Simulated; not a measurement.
# TiGa3: response to strain

Aim: deform TiGa3 (equal xx and yy strain of +2 %) and compute stress, forces and field gradients with LAPW, PAW and all-electron datasets made for the crystal.

Program: an electronic-structure code. Level of theory: DFT PBEsol, scalar-relativistic. These are calculated values, not measurements.

## (1) The structure to begin with

The structure is tetragonal, space group I4/mmm (No. 139). The conventional cell has a = 3.789 Å, b = 3.789 Å, c = 8.734 Å, α = 90.00°, β = 90.00°, γ = 90.00°. Ti (site symmetry 4/mmm) is surrounded by 12 Ga at 2.68 to 2.89 Å. Ga (site symmetry 4/mmm) is surrounded by 4 Ti at 2.68 Å and 8 Ga at 2.89 Å. Around Ga (site symmetry -4m2) lie 8 Ga at 2.68 to 2.89 Å and 4 Ti at 2.89 Å.

As a file:

```xyz
4
Lattice="-1.8945 1.8945 4.3670 1.8945 -1.8945 4.3670 1.8945 1.8945 -4.3670" Properties=species:S:1:pos:R:3 pbc="T T T"
Ti    0.0000    0.0000    0.0000
Ga    0.0000    0.0000    4.3670
Ga    0.0000    1.8945    2.1835
Ga    1.8945    0.0000    2.1835
```

Atoms are numbered in the order of the input: Ti1, Ga2, Ga3, Ga4.

## (2) The deformed structure

Space group I4/mmm before, I4/mmm after.

## (3) Full-potential LAPW

input.yaml

```yaml
crystal:
  lattice:
    - [-1.93239, 1.93239, 4.367]
    - [1.93239, -1.93239, 4.367]
    - [1.93239, 1.93239, -4.367]
  atoms:
    - { symbol: Ti, position: [0.0, 0.0, 0.0] }
    - { symbol: Ga, position: [0.5, 0.5, 0.0] }
    - { symbol: Ga, position: [0.75, 0.25, 0.5] }
    - { symbol: Ga, position: [0.25, 0.75, 0.5] }
kpoints:
  mp_grid: { grid: [14, 14, 14] }
  band_path:
    path:
      - [0.0, 0.0, 0.0]
      - [0.0, 0.0, 0.5]
      - [0.25, 0.25, 0.25]
      - [0.0, 0.5, 0.0]
      - [0.0, 0.0, 0.0]
      - [0.5, 0.5, -0.5]
      - [0.2989511825, 0.7010488175, -0.2989511825]
      - [-0.2989511825, 0.2989511825, 0.2989511825]
      - [0.0, 0.0, 0.0]
    npoints: 5
scf:
  occupations: { method: fermi_dirac, width: 0.05 }
hamiltonian:
  xc: pbesol
  pseudopotentials: { kind: all_electron, lapw: { basis_error: 0.0005 } }
output:
  forces: true
  stress: true
  eigenvalues: true
```

Run with:

```sh
> dft run input.yaml --threads 1 --pin off --max-ram 4096MiB --backend cpu --events-out ev --progress --plain --runs-dir out
```

Standard output, shortened:

```text
LAPW: plane waves up to 8.351 Å⁻¹, error target 5.0e-4 eV per atom; small_component_spin mean_spin; Ti in spheres of 1.366 Å, 12 of its electrons in bands, Dirac shells []; Ga in spheres of 1.366 Å, 21 of its electrons in bands, Dirac shells []
[...]
Pseudopotentials: kind: all_electron
Pseudopotential: Ti, LAPW, valence charge 12, Koelling and Harmon's equation, gaussian nucleus
Pseudopotential: Ga, LAPW, valence charge 21, Koelling and Harmon's equation, gaussian nucleus
Functional definition: PBEsol
[...]
Crystal: 4 atoms, lattice volume = 65.228 Å³
Basis set: ecut = 265.70344445815005 eV, 615 PW (Γ), FFT grids on a1+a3, a2+a3, a3, exchange–correlation at level 2
Bands: 45, of which v1, the nominal top of the filled ones, is band 38 counted from 1 (37 counted from 0)
Symmetry: 16 space group operations
Space group: I4/mmm (ITA 139), of the structure as read, at distance tolerance 4.0e-5 Å
k-points: 244 of 2744
[...]
SCF iter   1: F=—  HF=-181789.766564 eV  |F-HF|=—  |Δ(HF+E_count)|=         —  Δρ=1.91e-2  dr2=4.00e-1  ethr=5.33e-4  ⟨swp⟩=2.1  Hψ=70374  notcnv=0
[...]
the basis was enlarged: its passes take 295.0 KiB over the memory plan, 1 of 1 planned eigensolver slots
[...]
SCF iter  11: F=-181789.346710 eV  HF=-181789.346710 eV  |F-HF|=3.75e-9  |Δ(HF+E_count)|=   2.23e-8  Δρ=2.75e-6  dr2=6.01e-9  ethr=1.47e-10  ⟨swp⟩=2.0  Hψ=31912  notcnv=0
[...]
NSCF: frozen V_eff on 41 k-points
SCF converged after 11 iterations
Free energy (F): -181789.346710 eV
[...]
E sigma→0 (E₀):  -181789.339776 eV
Entropy (-TS):   -0.013867 eV (-3.467 meV/atom)
Fermi energy:    13.981486 eV
[...]
--- Forces (eV/Å), atoms counted from 1 ---
  atom   1  Ti     0.00000000     0.00000000    -0.00000000
  atom   2  Ga    -0.00000000     0.00000000     0.00000000
  atom   3  Ga     0.00000000    -0.00000000     0.00000000
  atom   4  Ga    -0.00000000    -0.00000000     0.00000000
[...]
--- Stress (GPa, compression-positive) ---
       -8.115775       0.000000       0.000000
        0.000000      -8.115775       0.000000
        0.000000       0.000000      -3.993624
  P = ⅓ Tr σ = -6.7417 GPa (-67.417 kbar)
--- Band table (eV; the first three rows and the last of 244) ---
[...]
```

It took 1.7 min on 1 thread of Intel Xeon 6975P-C (Granite Rapids), shared host; peak memory 1.7 GiB.

This run gives: pressure -6.74 GPa; no gap.

## (4) Frozen-core PAW

input.yaml

```yaml
crystal:
  lattice:
    - [-1.93239, 1.93239, 4.367]
    - [1.93239, -1.93239, 4.367]
    - [1.93239, 1.93239, -4.367]
  atoms:
    - { symbol: Ti, position: [0.0, 0.0, 0.0] }
    - { symbol: Ga, position: [0.5, 0.5, 0.0] }
    - { symbol: Ga, position: [0.75, 0.25, 0.5] }
    - { symbol: Ga, position: [0.25, 0.75, 0.5] }
kpoints:
  mp_grid: { grid: [14, 14, 14] }
scf:
  occupations: { method: fermi_dirac, width: 0.05 }
hamiltonian:
  xc: pbesol
  pseudopotentials: { kind: paw }
output:
  forces: true
  stress: true
  eigenvalues: true
  efg: { contact_densities: true }
```

Run with:

```sh
> dft run input.yaml --threads 1 --pin off --max-ram 4096MiB --backend cpu --events-out ev --progress --plain --runs-dir out
```

Standard output, shortened:

```text
[...]
Pseudopotentials: kind: paw
Pseudopotential: Ti, paw, valence charge 12, recommended cutoff 420 eV (normal)
Pseudopotential: Ga, paw, valence charge 13, recommended cutoff 420 eV (normal)
[... 1 set-up line as earlier in the session ...]
[...]
Crystal: 4 atoms, lattice volume = 65.228 Å³
Basis set: ecut = 420 eV, 1299 PW (Γ), exchange–correlation on 72×72×72 points (8 copies of the dense FFT grid, shifted against one another)
Bands: 31, of which v1, the nominal top of the filled ones, is band 26 counted from 1 (25 counted from 0)
[... 2 set-up lines as earlier in the session ...]
k-points: 244 of 2744
[...]
SCF iter   1: F=—  HF=-13705.146735 eV  |F-HF|=—  |Δ(HF+E_count)|=         —  Δρ=7.41e-3  dr2=4.49e-2  ethr=1.77e-3  ⟨swp⟩=5.9  Hψ=31406  notcnv=0
[...]
--- Stress (GPa, compression-positive) ---
       -8.151268       0.000000       0.000000
        0.000000      -8.151268       0.000000
        0.000000       0.000000      -4.027927
  P = ⅓ Tr σ = -6.7768 GPa (-67.768 kbar)
--- PAW observables at the nuclei: V_zz in 10²¹ V/m², potentials from the cell's mean, atoms counted from 1 ---
  atom   1  Ti V_zz =    -1.949082   η = 0.0000   by run symmetry: allowed
            electrostatic potential = -2530.769225 V   contact ρ = 56633.132072 e/Å³
  atom   2  Ga V_zz =    +9.198677   η = 0.0000   by run symmetry: allowed
            electrostatic potential = -4135.546881 V   contact ρ = 187064.559613 e/Å³
  atom   3  Ga V_zz =    -2.836918   η = 0.0000   by run symmetry: allowed
            electrostatic potential = -4135.483266 V   contact ρ = 187052.517089 e/Å³
  atom   4  Ga V_zz =    -2.836918   η = 0.0000   by run symmetry: allowed
            electrostatic potential = -4135.483266 V   contact ρ = 187052.517089 e/Å³
--- Band table (eV; the first three rows and the last of 244) ---
[...]
```

It took 14 s on 1 thread of Intel Xeon 6975P-C (Granite Rapids), shared host; peak memory 0.73 GiB.

Read from it: pressure -6.78 GPa; no gap; Vzz Ti1 -1.95 (η = 0.00), Ga2 9.20 (η = 0.00), Ga3 -2.84 (η = 0.00) (10²¹ V/m²).

## (5) Datasets made for this crystal

input.yaml: that of step 4 with these lines changed.

```diff
@@ -16,3 +16,3 @@
   xc: pbesol
-  pseudopotentials: { kind: paw }
+  pseudopotentials: { kind: all_electron, datasets: crystal }
 output:
```

Run with:

```sh
> dft run input.yaml --threads 1 --pin off --max-ram 4096MiB --backend cpu --events-out ev --progress --plain --runs-dir out
```

Standard output, shortened:

```text
[...]
[... 1 set-up line as earlier in the session ...]
Pseudopotential: Ti, paw, valence charge 12, recommended cutoff 260 eV (normal), Koelling and Harmon's equation, gaussian nucleus
Pseudopotential: Ga, paw, valence charge 13, recommended cutoff 260 eV (normal), Koelling and Harmon's equation, gaussian nucleus
[... 1 set-up line as earlier in the session ...]
[...]
Crystal: 4 atoms, lattice volume = 65.228 Å³
Basis set: ecut = 260 eV, 607 PW (Γ), exchange–correlation on 60×60×60 points (8 copies of the dense FFT grid, shifted against one another)
Bands: 26, of which v1, the nominal top of the filled ones, is band 22 counted from 1 (21 counted from 0)
[... 2 set-up lines as earlier in the session ...]
k-points: 244 of 2744
[...]
        0.000000      -8.114524       0.000000
       -0.000000       0.000000      -3.993634
  P = ⅓ Tr σ = -6.7409 GPa (-67.409 kbar)
  It holds what live shells' own plane waves past their cutoff add
--- PAW observables at the nuclei: V_zz in 10²¹ V/m², potentials from the cell's mean, atoms counted from 1 ---
  atom   1  Ti V_zz =    -1.992260   η = 0.0000   by run symmetry: allowed
            electrostatic potential = -2529.393711 V   contact ρ = 56680.042191 e/Å³
  atom   2  Ga V_zz =    +9.211704   η = 0.0000   by run symmetry: allowed
            electrostatic potential = -4133.911043 V   contact ρ = 187132.586548 e/Å³
  atom   3  Ga V_zz =    -2.863871   η = 0.0000   by run symmetry: allowed
            electrostatic potential = -4133.854245 V   contact ρ = 187120.522503 e/Å³
  atom   4  Ga V_zz =    -2.863871   η = 0.0000   by run symmetry: allowed
            electrostatic potential = -4133.854245 V   contact ρ = 187120.522503 e/Å³
--- Band table (eV; the first three rows and the last of 244) ---
[... band rows left out ...]
[...]
```

Wall time 42 s (1 thread of Intel Xeon 6975P-C (Granite Rapids), shared host); peak memory 1.4 GiB.

Result: pressure -6.74 GPa; no gap; Vzz Ti1 -1.99 (η = 0.00), Ga2 9.21 (η = 0.00), Ga3 -2.86 (η = 0.00) (10²¹ V/m²).

## (6) Side by side

Stress (GPa, compression positive):

```
          method     xx     yy     zz    yz    xz    xy
            LAPW  -8.12  -8.12  -3.99  0.00  0.00  0.00
             PAW  -8.15  -8.15  -4.03  0.00  0.00  0.00
crystal datasets  -8.11  -8.11  -3.99  0.00  0.00  0.00
```

| method | pressure (GPa) | Vzz Ti1 (10²¹ V/m²) | Vzz Ga2 (10²¹ V/m²) | Vzz Ga3 (10²¹ V/m²) | SCF cycles, by the record's count |
| --- | --- | --- | --- | --- | --- |
| LAPW | -6.74 | – | – | – | 11 |
| PAW | -6.78 | -1.95 | 9.20 | -2.84 | 7 |
| crystal datasets | -6.74 | -1.99 | 9.21 | -2.86 | 10 |

## (7) Results

```
                                 quantity                                              value
                                 pressure  LAPW -6.74, PAW -6.78, crystal datasets -6.74 GPa
largest shear or deviatoric stress (LAPW)                                           2.75 GPa
```

In words: The largest part of the stress beyond the pressure is 2.75 GPa in size, in the zz component; the atoms are carried along and not relaxed. No run of the undeformed cell stands beside it, so pressure and stress hold what the given cell had before the change, as far as its symmetry allows. PAW: stress within 0.04 GPa of LAPW. Crystal datasets: stress within 0.01 GPa of LAPW.
